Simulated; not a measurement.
# Sc2Si3Se: from a guess to a relaxed structure, part 2 of 3

Where does this trial cell of Sc2Si3Se go when cell and atoms are let free?

DFT PBE, scalar-relativistic, plane waves, PAW. Earlier steps stand in the parts before.

### 3 Rough relaxation on the coarse mesh

Input file input.yaml:

```yaml
crystal:
  lattice:
    - [2.78904544, 1.61025614, 4.46488428]
    - [-2.78904544, 1.61025614, 4.46488428]
    - [0.0, -3.22051227, 4.46488428]
  atoms:
    - { symbol: Sc, position: [0.62451041, 0.62451041, 0.62451041] }
    - { symbol: Sc, position: [0.37548959, 0.37548959, 0.37548959] }
    - { symbol: Si, position: [0.0, 0.5, 0.0] }
    - { symbol: Si, position: [0.5, 0.0, 0.0] }
    - { symbol: Si, position: [0.0, 0.0, 0.5] }
    - { symbol: Se, position: [0.0, 0.0, 0.0] }
basis:
  ecutwfc: 420
kpoints:
  mp_grid: { grid: [6, 6, 6] }
hamiltonian:
  xc: pbe
scf:
  occupations: { method: gaussian, width: 0.1 }
  lower_state_search: "off"
output:
  forces: true
  stress: true
  eigenvalues: true
relax:
  adjacent_minimum: "off"
  f_tol: 0.04
  max_steps: 70
  cell: { stress_tol: 0.4 }
```

Run with:

```console
dft run input.yaml --threads 1 --pin off --max-ram 2560MiB --backend cpu --events-out ev --progress --plain --runs-dir out
```

What it wrote:

```text
Warning: RAYON_NUM_THREADS=1 ignored (pool sized by the plan → 1); use --threads N
Engine: dft, x86_64-unknown-linux-gnu
Pseudopotentials: kind: paw
Pseudopotential: Sc, paw, valence charge 11, recommended cutoff 420 eV (normal), Sc.paw
Pseudopotential: Si, paw, valence charge 4, recommended cutoff 420 eV (normal), Si.paw
Pseudopotential: Se, paw, valence charge 16, recommended cutoff 420 eV (normal), Se.paw
Functional definition: PBE
  parameter kappa = 0.804
  parameter beta = 0.06672455060314922
  exchange = pbe_x(kappa = kappa, mu = beta*pi^2/3)
  correlation = pbe_c(beta = beta)
Crystal: 6 atoms, lattice volume = 120.313 Å³
Basis set: ecut = 420 eV, 2367 PW (Γ), exchange–correlation on 80×80×80 points (8 copies of the dense FFT grid, shifted against one another)
Bands: 31, of which v1, the nominal top of the filled ones, is band 25 counted from 1 (24 counted from 0)
Symmetry: 12 space group operations
Space group: R-3m (ITA 166), of the structure as read, at distance tolerance 4.9e-5 Å
k-points: 32 of 216
Non-local potential: Sc, projectors of the file, l = 0: 3, l = 1: 2, l = 2: 3, l = 3: 1
Non-local potential: Si, projectors of the file, l = 0: 2, l = 1: 2, l = 2: 2
Non-local potential: Se, projectors of the file, l = 0: 2, l = 1: 2, l = 2: 3, l = 3: 1
PAW form: soft (Blöchl's): semilocal exchange-correlation on the pseudo side does not see the compensation charge
PAW one-centre angular grid: Sc, 590 points (default); XC on 64 Gauss nodes
PAW one-centre angular grid: Si, 110 points (default); XC on 64 Gauss nodes
PAW one-centre angular grid: Se, 590 points (default); XC on 64 Gauss nodes
Initial density: superposition of atomic densities (neutral atoms: chi_scale 0, normalization atom), corrected by the library's trained network
Initial wavefunctions: pseudopotential atomic-orbital guess
Functional: x = pbe(κ = 0.804, μ = 0.2195149727645171), c = pbe(β = 0.06672455060314922)
SCF iter   1: F=—  HF=-11648.122310 eV  |F-HF|=—  |Δ(HF+E_count)|=         —  Δρ=3.39e-3  dr2=2.72e-2  ethr=1.77e-3  ⟨swp⟩=5.8  Hψ=4305  notcnv=0
preconditioner: auto → Kerker (q_TF=auto, 2.357 Å⁻¹)  [metal: Δε(μ)=0.015 eV  Ē_g=6.028 eV  σ=0.100 eV  W_gap=0.08  n_scr=26 (ndim 8)  ℏωp=16.6 eV  f_vac=0.000  D(μ)=10.43/eV (n_scr^D=130)]
SCF iter   2: F=—  HF=-11648.120064 eV  |F-HF|=—  |Δ(HF+E_count)|=   2.25e-3  Δρ=1.74e-3  dr2=5.28e-3  ethr=5.44e-5  ⟨swp⟩=1.5  Hψ=1264  notcnv=0
SCF iter   3: F=—  HF=-11648.120027 eV  |F-HF|=—  |Δ(HF+E_count)|=   3.75e-5  Δρ=5.25e-4  dr2=3.81e-4  ethr=1.06e-5  ⟨swp⟩=2.0  Hψ=1070  notcnv=0
SCF iter   4: F=—  HF=-11648.120049 eV  |F-HF|=—  |Δ(HF+E_count)|=   2.25e-5  Δρ=9.76e-5  dr2=1.48e-5  ethr=7.61e-7  ⟨swp⟩=2.0  Hψ=1727  notcnv=0
SCF iter   5: F=—  HF=-11648.120049 eV  |F-HF|=—  |Δ(HF+E_count)|=   1.60e-7  Δρ=4.50e-5  dr2=3.59e-6  ethr=2.97e-8  ⟨swp⟩=2.0  Hψ=1737  notcnv=0
SCF iter   6: F=—  HF=-11648.120049 eV  |F-HF|=—  |Δ(HF+E_count)|=   1.92e-7  Δρ=1.27e-5  dr2=2.09e-7  ethr=7.18e-9  ⟨swp⟩=2.0  Hψ=1704  notcnv=0
SCF iter   7: F=-11648.120049 eV  HF=-11648.120049 eV  |F-HF|=1.41e-9  |Δ(HF+E_count)|=   1.71e-8  Δρ=2.34e-6  dr2=7.75e-9  ethr=2.00e-10  ⟨swp⟩=6.6  Hψ=3779  notcnv=0
SCF 1 converged in 7 iterations: F = -11648.120049 eV  dr2 = 7.75e-9
relax step   1: F+E_penalty+E_count = -11648.12004906 eV  Δ(F+E_penalty+E_count) = +0.000e0 eV  max|allowed force component| = 5.229e-2 eV/Å  Δτ_max = 0.0000 Å  P = -6.540 GPa  Ω = 120.313 Å³  (7 SCF iters, dr2 threshold 1.00e-7 eV, accepted)
Crystal: 6 atoms, lattice volume = 105.804 Å³
Basis set: ecut = 420 eV, 2085 PW (Γ), exchange–correlation on 80×80×80 points (8 copies of the dense FFT grid, shifted against one another)
Initial density: handed on by an earlier stage of this run
Initial wavefunctions: those handed on with the density
iter 1 solved again at ethr=1.78e-3 eV; its pass at ethr=3.10e-3 eV (dr2=8.90e-1 eV) is discarded
SCF iter   1: F=—  HF=-11648.624407 eV  |F-HF|=—  |Δ(HF+E_count)|=         —  Δρ=1.69e-2  dr2=8.88e-1  ethr=1.78e-3  ⟨swp⟩=1.0  Hψ=5463  notcnv=0
preconditioner: auto → Kerker (q_TF=auto, 2.408 Å⁻¹)  [metal: Δε(μ)=0.012 eV  Ē_g=6.381 eV  σ=0.100 eV  W_gap=0.07  n_scr=26 (ndim 8)  ℏωp=17.7 eV  f_vac=0.000  D(μ)=9.53/eV (n_scr^D=112)]
SCF iter   2: F=—  HF=-11648.513582 eV  |F-HF|=—  |Δ(HF+E_count)|=   1.11e-1  Δρ=7.52e-3  dr2=1.97e-1  ethr=1.78e-3  ⟨swp⟩=2.0  Hψ=1184  notcnv=0
SCF iter   3: F=—  HF=-11648.477107 eV  |F-HF|=—  |Δ(HF+E_count)|=   3.65e-2  Δρ=1.76e-3  dr2=6.13e-3  ethr=3.94e-4  ⟨swp⟩=2.1  Hψ=1451  notcnv=0
SCF iter   4: F=—  HF=-11648.475731 eV  |F-HF|=—  |Δ(HF+E_count)|=   1.38e-3  Δρ=8.13e-4  dr2=7.06e-4  ethr=1.23e-5  ⟨swp⟩=2.0  Hψ=1891  notcnv=0  defer=1
SCF iter   5: F=—  HF=-11648.475472 eV  |F-HF|=—  |Δ(HF+E_count)|=   2.59e-4  Δρ=2.45e-4  dr2=8.96e-5  ethr=1.41e-6  ⟨swp⟩=2.0  Hψ=1673  notcnv=0  defer=1
SCF iter   6: F=—  HF=-11648.475473 eV  |F-HF|=—  |Δ(HF+E_count)|=   1.27e-6  Δρ=6.12e-5  dr2=4.17e-6  ethr=1.79e-7  ⟨swp⟩=2.0  Hψ=1278  notcnv=0  defer=1
SCF iter   7: F=-11648.475473 eV  HF=-11648.475473 eV  |F-HF|=6.43e-8  |Δ(HF+E_count)|=   2.07e-7  Δρ=9.14e-6  dr2=1.27e-7  ethr=1.20e-9  ⟨swp⟩=7.6  Hψ=4399  notcnv=0
SCF 2 converged in 7 iterations: F = -11648.475473 eV  dr2 = 1.27e-7
relax step   2: F+E_penalty+E_count = -11648.47547297 eV  Δ(F+E_penalty+E_count) = -3.554e-1 eV  max|allowed force component| = 1.601e-1 eV/Å  Δτ_max = 0.0103 Å  P = +0.382 GPa  Ω = 105.804 Å³  energy of the carried Pulay correction = +2.038e-3 eV  (7 SCF iters, dr2 threshold 6.00e-7 eV, accepted)
Crystal: 6 atoms, lattice volume = 102.961 Å³
Basis set: ecut = 420 eV, 1989 PW (Γ), exchange–correlation on 80×80×80 points (8 copies of the dense FFT grid, shifted against one another)
iter 1 solved again at ethr=9.39e-5 eV; its pass at ethr=3.10e-3 eV (dr2=4.69e-2 eV) is discarded
SCF iter   1: F=—  HF=-11648.673088 eV  |F-HF|=—  |Δ(HF+E_count)|=         —  Δρ=5.28e-3  dr2=4.70e-2  ethr=9.39e-5  ⟨swp⟩=1.2  Hψ=6299  notcnv=0
preconditioner: auto → Kerker (q_TF=auto, 2.419 Å⁻¹)  [metal: Δε(μ)=0.007 eV  Ē_g=6.682 eV  σ=0.100 eV  W_gap=0.04  n_scr=20 (ndim 8)  ℏωp=17.9 eV  f_vac=0.000  D(μ)=7.07/eV (n_scr^D=64)]
SCF iter   2: F=—  HF=-11648.664923 eV  |F-HF|=—  |Δ(HF+E_count)|=   8.16e-3  Δρ=3.00e-3  dr2=1.50e-2  ethr=9.39e-5  ⟨swp⟩=1.2  Hψ=1004  notcnv=0
SCF iter   3: F=—  HF=-11648.660661 eV  |F-HF|=—  |Δ(HF+E_count)|=   4.26e-3  Δρ=4.33e-4  dr2=3.20e-4  ethr=3.00e-5  ⟨swp⟩=2.0  Hψ=1351  notcnv=0
SCF iter   4: F=—  HF=-11648.660515 eV  |F-HF|=—  |Δ(HF+E_count)|=   1.47e-4  Δρ=1.77e-4  dr2=4.34e-5  ethr=6.39e-7  ⟨swp⟩=2.0  Hψ=1741  notcnv=0
SCF iter   5: F=—  HF=-11648.660486 eV  |F-HF|=—  |Δ(HF+E_count)|=   2.90e-5  Δρ=7.95e-5  dr2=6.36e-6  ethr=8.68e-8  ⟨swp⟩=2.0  Hψ=1712  notcnv=0
SCF iter   6: F=-11648.660485 eV  HF=-11648.660486 eV  |F-HF|=1.27e-7  |Δ(HF+E_count)|=   2.36e-7  Δρ=1.63e-5  dr2=2.82e-7  ethr=1.20e-9  ⟨swp⟩=5.2  Hψ=5286  notcnv=0
SCF 3 converged in 6 iterations: F = -11648.660485 eV  dr2 = 2.82e-7
relax step   3: F+E_penalty+E_count = -11648.66048539 eV  Δ(F+E_penalty+E_count) = -1.850e-1 eV  max|allowed force component| = 1.623e-1 eV/Å  Δτ_max = 0.0502 Å  P = +1.551 GPa  Ω = 102.961 Å³  energy of the carried Pulay correction = +2.468e-3 eV  (6 SCF iters, dr2 threshold 6.00e-7 eV, accepted)
[... from here on, the SCF cycles and remarks between the steps are left out ...]
relax step   4: F+E_penalty+E_count = -11648.84745037 eV  Δ(F+E_penalty+E_count) = -1.870e-1 eV  max|allowed force component| = 8.096e-2 eV/Å  Δτ_max = 0.0575 Å  P = +3.226 GPa  Ω = 100.635 Å³  energy of the carried Pulay correction = +2.828e-3 eV  (6 SCF iters, dr2 threshold 6.00e-7 eV, accepted)
relax step   5: F+E_penalty+E_count = -11648.98401061 eV  Δ(F+E_penalty+E_count) = -1.366e-1 eV  max|allowed force component| = 1.892e-1 eV/Å  Δτ_max = 0.0435 Å  P = +0.932 GPa  Ω = 104.263 Å³  energy of the carried Pulay correction = +2.270e-3 eV  (7 SCF iters, dr2 threshold 6.00e-7 eV, accepted)
relax step   6: F+E_penalty+E_count = -11649.09934563 eV  Δ(F+E_penalty+E_count) = -1.153e-1 eV  max|allowed force component| = 6.505e-2 eV/Å  Δτ_max = 0.1152 Å  P = +1.217 GPa  Ω = 106.135 Å³  energy of the carried Pulay correction = +1.988e-3 eV  (7 SCF iters, dr2 threshold 6.00e-7 eV, accepted)
relax step   7: F+E_penalty+E_count = -11649.19869578 eV  Δ(F+E_penalty+E_count) = -9.935e-2 eV  max|allowed force component| = 5.478e-2 eV/Å  Δτ_max = 0.0820 Å  P = +0.908 GPa  Ω = 108.770 Å³  energy of the carried Pulay correction = +1.600e-3 eV  (7 SCF iters, dr2 threshold 6.00e-7 eV, accepted)
relax step   8: F+E_penalty+E_count = -11649.30860219 eV  Δ(F+E_penalty+E_count) = -1.099e-1 eV  max|allowed force component| = 8.245e-2 eV/Å  Δτ_max = 0.0464 Å  P = +1.292 GPa  Ω = 110.438 Å³  energy of the carried Pulay correction = +1.359e-3 eV  (7 SCF iters, dr2 threshold 6.00e-7 eV, accepted)
relax step   9: F+E_penalty+E_count = -11649.41072603 eV  Δ(F+E_penalty+E_count) = -1.021e-1 eV  max|allowed force component| = 2.491e-1 eV/Å  Δτ_max = 0.0419 Å  P = +1.571 GPa  Ω = 112.250 Å³  energy of the carried Pulay correction = +1.101e-3 eV  (7 SCF iters, dr2 threshold 6.00e-7 eV, accepted)
relax step  10: F+E_penalty+E_count = -11649.48182999 eV  Δ(F+E_penalty+E_count) = -7.110e-2 eV  max|allowed force component| = 3.158e-1 eV/Å  Δτ_max = 0.0427 Å  P = -0.236 GPa  Ω = 114.824 Å³  energy of the carried Pulay correction = +7.412e-4 eV  (7 SCF iters, dr2 threshold 6.00e-7 eV, accepted)
relax step  11: F+E_penalty+E_count = -11649.50723269 eV  Δ(F+E_penalty+E_count) = -2.540e-2 eV  max|allowed force component| = 6.801e-2 eV/Å  Δτ_max = 0.0732 Å  P = +0.574 GPa  Ω = 116.096 Å³  energy of the carried Pulay correction = +5.663e-4 eV  (7 SCF iters, dr2 threshold 6.00e-7 eV, accepted)
relax step  12: F+E_penalty+E_count = -11649.51607742 eV  Δ(F+E_penalty+E_count) = -8.845e-3 eV  max|allowed force component| = 2.300e-2 eV/Å  Δτ_max = 0.0126 Å  P = +0.053 GPa  Ω = 116.154 Å³  energy of the carried Pulay correction = +5.585e-4 eV  (7 SCF iters, dr2 threshold 6.00e-7 eV, accepted)
relax step  13: F+E_penalty+E_count = -11649.71822117 eV  Δ(F+E_penalty+E_count) = -2.021e-1 eV  max|allowed force component| = 2.797e-2 eV/Å  Δτ_max = 0.0000 Å  P = +1.809 GPa  Ω = 116.154 Å³  stress off target by 5.10e0 GPa  SCF on the basis re-selected at this cell (its energy is not comparable with the rows above)  (8 SCF iters)
relax step  14: F+E_penalty+E_count = -11649.83268988 eV  Δ(F+E_penalty+E_count) = -1.145e-1 eV  max|allowed force component| = 2.903e-2 eV/Å  Δτ_max = 0.0281 Å  P = +1.167 GPa  Ω = 119.422 Å³  energy of the carried Pulay correction = -5.252e-4 eV  (7 SCF iters, dr2 threshold 6.00e-7 eV, accepted)
relax step  15: F+E_penalty+E_count = -11649.88931166 eV  Δ(F+E_penalty+E_count) = -5.662e-2 eV  max|allowed force component| = 5.785e-3 eV/Å  Δτ_max = 0.0198 Å  P = +0.734 GPa  Ω = 122.288 Å³  energy of the carried Pulay correction = -9.806e-4 eV  (7 SCF iters, dr2 threshold 6.00e-7 eV, accepted)
relax step  16: F+E_penalty+E_count = -11649.89557529 eV  Δ(F+E_penalty+E_count) = -6.264e-3 eV  max|allowed force component| = 1.699e-2 eV/Å  Δτ_max = 0.0135 Å  P = -0.126 GPa  Ω = 124.648 Å³  energy of the carried Pulay correction = -1.330e-3 eV  (7 SCF iters, dr2 threshold 6.00e-7 eV, accepted)
Basis set: ecut = 420 eV, 2465 PW (Γ), exchange–correlation on 96×96×96 points (8 copies of the dense FFT grid, shifted against one another)
iter 1 solved again at ethr=1.74e-7 eV; its pass at ethr=3.10e-3 eV (dr2=8.68e-5 eV) is discarded
SCF iter   1: F=—  HF=-11649.895915 eV  |F-HF|=—  |Δ(HF+E_count)|=         —  Δρ=4.84e-4  dr2=7.69e-6  ethr=1.74e-7  ⟨swp⟩=3.6  Hψ=6861  notcnv=0
preconditioner: auto → Kerker (q_TF=auto, 2.343 Å⁻¹)  [metal: Δε(μ)=0.004 eV  Ē_g=6.135 eV  σ=0.100 eV  W_gap=0.02  n_scr=28 (ndim 8)  ℏωp=16.3 eV  f_vac=0.000  D(μ)=6.58/eV (n_scr^D=60)]
SCF iter   2: F=—  HF=-11649.897369 eV  |F-HF|=—  |Δ(HF+E_count)|=   1.45e-3  Δρ=2.46e-4  dr2=2.03e-6  ethr=1.54e-8  ⟨swp⟩=2.0  Hψ=1258  notcnv=0
SCF iter   3: F=—  HF=-11649.897920 eV  |F-HF|=—  |Δ(HF+E_count)|=   5.51e-4  Δρ=6.59e-6  dr2=3.14e-8  ethr=4.06e-9  ⟨swp⟩=2.0  Hψ=1387  notcnv=0
SCF iter   4: F=—  HF=-11649.897920 eV  |F-HF|=—  |Δ(HF+E_count)|=   1.61e-7  Δρ=2.53e-6  dr2=1.29e-8  ethr=6.29e-11  ⟨swp⟩=2.0  Hψ=1731  notcnv=0
SCF iter   5: F=—  HF=-11649.897920 eV  |F-HF|=—  |Δ(HF+E_count)|=   1.11e-8  Δρ=1.24e-6  dr2=5.38e-9  ethr=2.58e-11  ⟨swp⟩=2.8  Hψ=1694  notcnv=0
SCF iter   6: F=-11649.897920 eV  HF=-11649.897920 eV  |F-HF|=6.17e-10  |Δ(HF+E_count)|=   2.22e-9  Δρ=4.39e-7  dr2=1.11e-9  ethr=7.68e-12  ⟨swp⟩=4.6  Hψ=3274  notcnv=0
SCF 17 converged in 6 iterations: F = -11649.897920 eV  dr2 = 1.11e-9
relax step  17: F+E_penalty+E_count = -11649.89791976 eV  Δ(F+E_penalty+E_count) = -2.344e-3 eV  max|allowed force component| = 1.676e-2 eV/Å  Δτ_max = 0.0000 Å  P = -0.108 GPa  Ω = 124.648 Å³  stress off target by 1.83e-1 GPa  SCF on the basis re-selected at this cell (its energy is not comparable with the rows above)  (6 SCF iters)
basis re-selected at this cell: Δ(F+E_penalty+E_count) = -2.344e-3 eV, ΔP = +0.018 GPa vs the last step (what re-selecting the basis moved, of the pressure what is left beyond the Pulay correction that the steps carried, after the strain that the cell walked since its last selection, with what the two solves' SCF thresholds leave and, on support functions, any second-order correction that the steps lacked; it is no measure of the basis error at this ecutwfc). The dense FFT grid was sized anew with the basis: this SCF ran on 48×48×48 points, the steps before it on 45×45×45, so part of this shift can come from that change (see relax.cell in the input reference). This SCF's stress stands 1.83e-1 GPa from its target on what of the cell is left free (relax.cell.stress_tol is 4.00e-1 GPa) and its largest allowed force component is 1.68e-2 eV/Å (relax.f_tol is 4.00e-2 eV/Å): within both
SCF converged after 6 iterations
Free energy (F): -11649.897920 eV
Harris-Foulkes:  -11649.897920 eV  (|F-HF|=6.17e-10)
Internal energy: -11649.865042 eV  (E = F + TS)
E sigma→0 (E₀):  -11649.881481 eV
Entropy (-TS):   -0.032878 eV (-5.480 meV/atom)
Fermi energy:    9.077078 eV
--- Per-component energies (eV) ---
  E_band       = -696.170447
  E_kinetic    = 767.379290
  E_local      = -4615.796600  (includes V_loc(G=0)·N_el)
  E_nonlocal   = -351.272268
  E_hartree    = 2013.111663
  E_xc         = -481.827400
  E_vxc        = -501.245019  (∫ρ·V_xc dr)
  E_paw        = -5360.972366  (= ΣΔE_a)
  E_vpaw       = -21.459032  (= ΣTr[D̂ρ^β])
  E_aug_tail   = -0.000535  (compensation charges beyond the density's cutoff)
  E_ewald      = -3620.486826
  E_smearing   = -0.032878  (= −TS)
  E_closure    = 0.000000  (closes the sum)
  Σ components = -11649.897920   (vs F -11649.897920, Δ=0.00e0)
--- Forces (eV/Å), atoms counted from 1 ---
  atom   1  Sc     0.00000000     0.00000000     0.01676446
  atom   2  Sc     0.00000000    -0.00000000    -0.01676446
  atom   3  Si     0.00000000     0.00000000     0.00000000
  atom   4  Si     0.00000000    -0.00000000     0.00000000
  atom   5  Si    -0.00000000    -0.00000000     0.00000000
  atom   6  Se    -0.00000000    -0.00000000     0.00000000
  max |Σ_I F_I| component: 6.94e-18 eV/Å
--- Stress (GPa, compression-positive) ---
       -0.182503       0.000000      -0.000000
        0.000000      -0.182503       0.000000
        0.000000       0.000000       0.041176
  P = ⅓ Tr σ = -0.1079 GPa (-1.079 kbar)
--- Band table (eV; the first three rows and the last of 32) ---
  k-point 0: bands = ["-41.2449", "-41.2375", "-38.8086", "-38.8086", "-38.7805", "-38.7805", "-38.7708", "-19.9912", "-19.8971", "-19.8364", "-19.8364", "-19.8283", "-19.8283", "-4.2200", "-3.1036", "2.8515", "3.3593", "4.8001", "4.8001", "4.9944", "4.9944", "6.1153", "6.1153", "8.2391", "8.3652", "9.3922", "9.6982", "9.6982", "9.8764", "9.8764", "11.1524"]
  k-point 1: bands = ["-41.2447", "-41.2375", "-38.8086", "-38.8086", "-38.7805", "-38.7805", "-38.7708", "-19.9896", "-19.8978", "-19.8395", "-19.8368", "-19.8294", "-19.8290", "-4.1077", "-2.9767", "1.7450", "3.5635", "3.8888", "4.2746", "5.7000", "6.0818", "6.2507", "6.5540", "8.1166", "8.6673", "8.8953", "9.3605", "10.0731", "10.3279", "10.3777", "10.9959"]
  k-point 2: bands = ["-41.2444", "-41.2375", "-38.8086", "-38.8086", "-38.7805", "-38.7805", "-38.7708", "-19.9866", "-19.8994", "-19.8453", "-19.8375", "-19.8318", "-19.8304", "-3.9014", "-2.5215", "0.1271", "3.2766", "3.8068", "4.2548", "5.2441", "6.0079", "7.3027", "7.8071", "7.8707", "8.6079", "9.3184", "9.4892", "9.9356", "10.4117", "10.5817", "10.9631"]
  k-point 31: bands = ["-41.2440", "-41.2383", "-38.8086", "-38.8086", "-38.7805", "-38.7805", "-38.7708", "-19.9799", "-19.9086", "-19.8387", "-19.8387", "-19.8260", "-19.8260", "-3.9485", "-3.4965", "2.9350", "4.4949", "4.6129", "4.6129", "4.9924", "4.9924", "5.7717", "6.7211", "6.7211", "8.5838", "8.6994", "8.6994", "9.8845", "10.4601", "10.4601", "10.7970"]
--- Relaxed structure (15 steps of the walk, 15 accepted, 2 SCFs on fresh bases) ---
  F+E_penalty+E_count = -11649.89791976 eV   max|allowed force component| = 1.676e-2 eV/Å   (the final SCF, on the basis selected at the relaxed cell)
  cell:  # Å, volume = 124.6482 Å³
    - [2.328638728294256, 1.3444401991030979, 6.635766889190425]
    - [-2.328638728294256, 1.3444401991030979, 6.635766889190425]
    - [-6.163883976308852e-33, -2.6888803907751324, 6.635766890695996]
  atoms:
    - { symbol: Sc, position: [0.5852145656838774, 0.5852145656838774, 0.5852145656838774] }
    - { symbol: Sc, position: [0.4147854343161225, 0.4147854343161225, 0.4147854343161225] }
    - { symbol: Si, position: [0.0, 0.5, 0.0] }
    - { symbol: Si, position: [0.5, 0.0, 0.0] }
    - { symbol: Si, position: [0.0, 0.0, 0.49999999999999994] }
    - { symbol: Se, position: [7.122976031761146e-19, 7.122976031761143e-19, 7.122976041983809e-19] }
```

It took 6.5 min on 1 thread of AMD EPYC, shared host; peak memory 0.57 GiB.

Step by step:

```csv
step,E - E(step 1) (eV/cell),largest force component (eV/Å),pressure (GPa),volume (Å³)
1,0.0000,0.0523,-6.54,120.31
2,-0.3554,0.1601,0.38,105.80
3,-0.5404,0.1623,1.55,102.96
4,-0.7274,0.0810,3.23,100.64
5,-0.8640,0.1892,0.93,104.26
6,-0.9793,0.0651,1.22,106.14
7,-1.0786,0.0548,0.91,108.77
8,-1.1886,0.0824,1.29,110.44
9,-1.2907,0.2491,1.57,112.25
10,-1.3618,0.3158,-0.24,114.82
11,-1.3872,0.0680,0.57,116.10
12,-1.3960,0.0230,0.05,116.15
13,-1.5982,0.0280,1.81,116.15
14,-1.7126,0.0290,1.17,119.42
15,-1.7693,0.0058,0.73,122.29
16,-1.7755,0.0170,-0.13,124.65
17,-1.7779,0.0168,-0.11,124.65
```

Step 1 is the start. Steps 13, 17 each repeat the geometry before them on a plane-wave basis chosen anew, so the energy can jump there without any move.

Lengths and angles in the start's conventional setting:

|  | before | after | change |
| --- | --- | --- | --- |
| a (Å) | 5.578 | 4.657 | -16.5 % |
| b (Å) | 5.578 | 4.657 | -16.5 % |
| c (Å) | 13.395 | 19.907 | +48.6 % |
| volume (Å³/atom) | 20.05 | 20.77 | +3.6 % |
| shortest distance (Å) | 2.753 | 2.329 | -15.4 % |
| space group (0.01 Å) | R-3m | R-3m | same |

The run keeps the 12 symmetry operations of the start, so it could not have lowered the symmetry.

### 4 Spin check on a coarse mesh

Input file input.yaml:

```yaml
crystal:
  lattice:
    - [2.3286387283, 1.3444401966, 6.6357668897]
    - [-2.3286387283, 1.3444401966, 6.6357668897]
    - [0.0, -2.6888803933, 6.6357668897]
  atoms:
    - { symbol: Sc, position: [0.5852145657, 0.5852145657, 0.5852145657], spin: 1.0 }
    - { symbol: Sc, position: [0.4147854343, 0.4147854343, 0.4147854343], spin: 1.0 }
    - { symbol: Si, position: [0.0, 0.5, 0.0] }
    - { symbol: Si, position: [0.5, 0.0, 0.0] }
    - { symbol: Si, position: [0.0, 0.0, 0.5] }
    - { symbol: Se, position: [0.0, 0.0, 0.0] }
basis:
  ecutwfc: 420
kpoints:
  mp_grid: { grid: [6, 6, 6] }
hamiltonian:
  xc: pbe
scf:
  occupations: { method: gaussian, width: 0.1 }
  lower_state_search: "off"
output:
  forces: true
  stress: true
  eigenvalues: true
  populations: true
magnetization:
  spin_polarized: true
```

Run with:

```console
dft run input.yaml --threads 1 --pin off --max-ram 2560MiB --backend cpu --events-out ev --progress --plain --runs-dir out
```

What it wrote (excerpt; [...] marks lines left out):

```text
[...]
SCF converged after 19 iterations
Magnetization: 0.0000 μB (25.0000 up, 25.0000 down)
Absolute magnetization: 0.0000 μB (∫|ρ↑−ρ↓|, with the PAW one-centre terms)
Spin contamination: 0.0000 ħ² per cell (⟨S²⟩ above its minimum at these occupations)
[...]
       -0.000000      -0.000000       0.041150
  P = ⅓ Tr σ = -0.1080 GPa (-1.080 kbar)
--- Band table (eV; the first three rows and the last of 64) ---
[...]
--- Löwdin populations: 6 sites ---
  site symbol       q [e]    m [muB]
     0     Sc     10.2682     0.0000
     1     Sc     10.2682     0.0000
     2     Si      4.1391    -0.0000
     3     Si      4.1391    -0.0000
     4     Si      4.1391    -0.0000
     5     Se     16.6207     0.0000
  spilling = 0.008511 (of n_electrons = 50.000000)
```

Run time: 96 s. Hardware: 1 thread of AMD EPYC, shared host; peak memory 0.57 GiB.

By site:

```tsv
atom	Löwdin electrons
Sc1	10.27
Sc2	10.27
Si3	4.14
Si4	4.14
Si5	4.14
Se6	16.62
```

The Löwdin counts miss 0.43 of the 50 electrons, which the atomic orbitals do not span, so they are no charges.

The same cell is solved with trial moments on Sc. The largest site moment that stays is 0.00 μB and the cell's total 0.00 μB. The workflow keeps spin only above 0.25 μB on a site, so the next run goes without spin.

(Continued in part 3 of 3.)
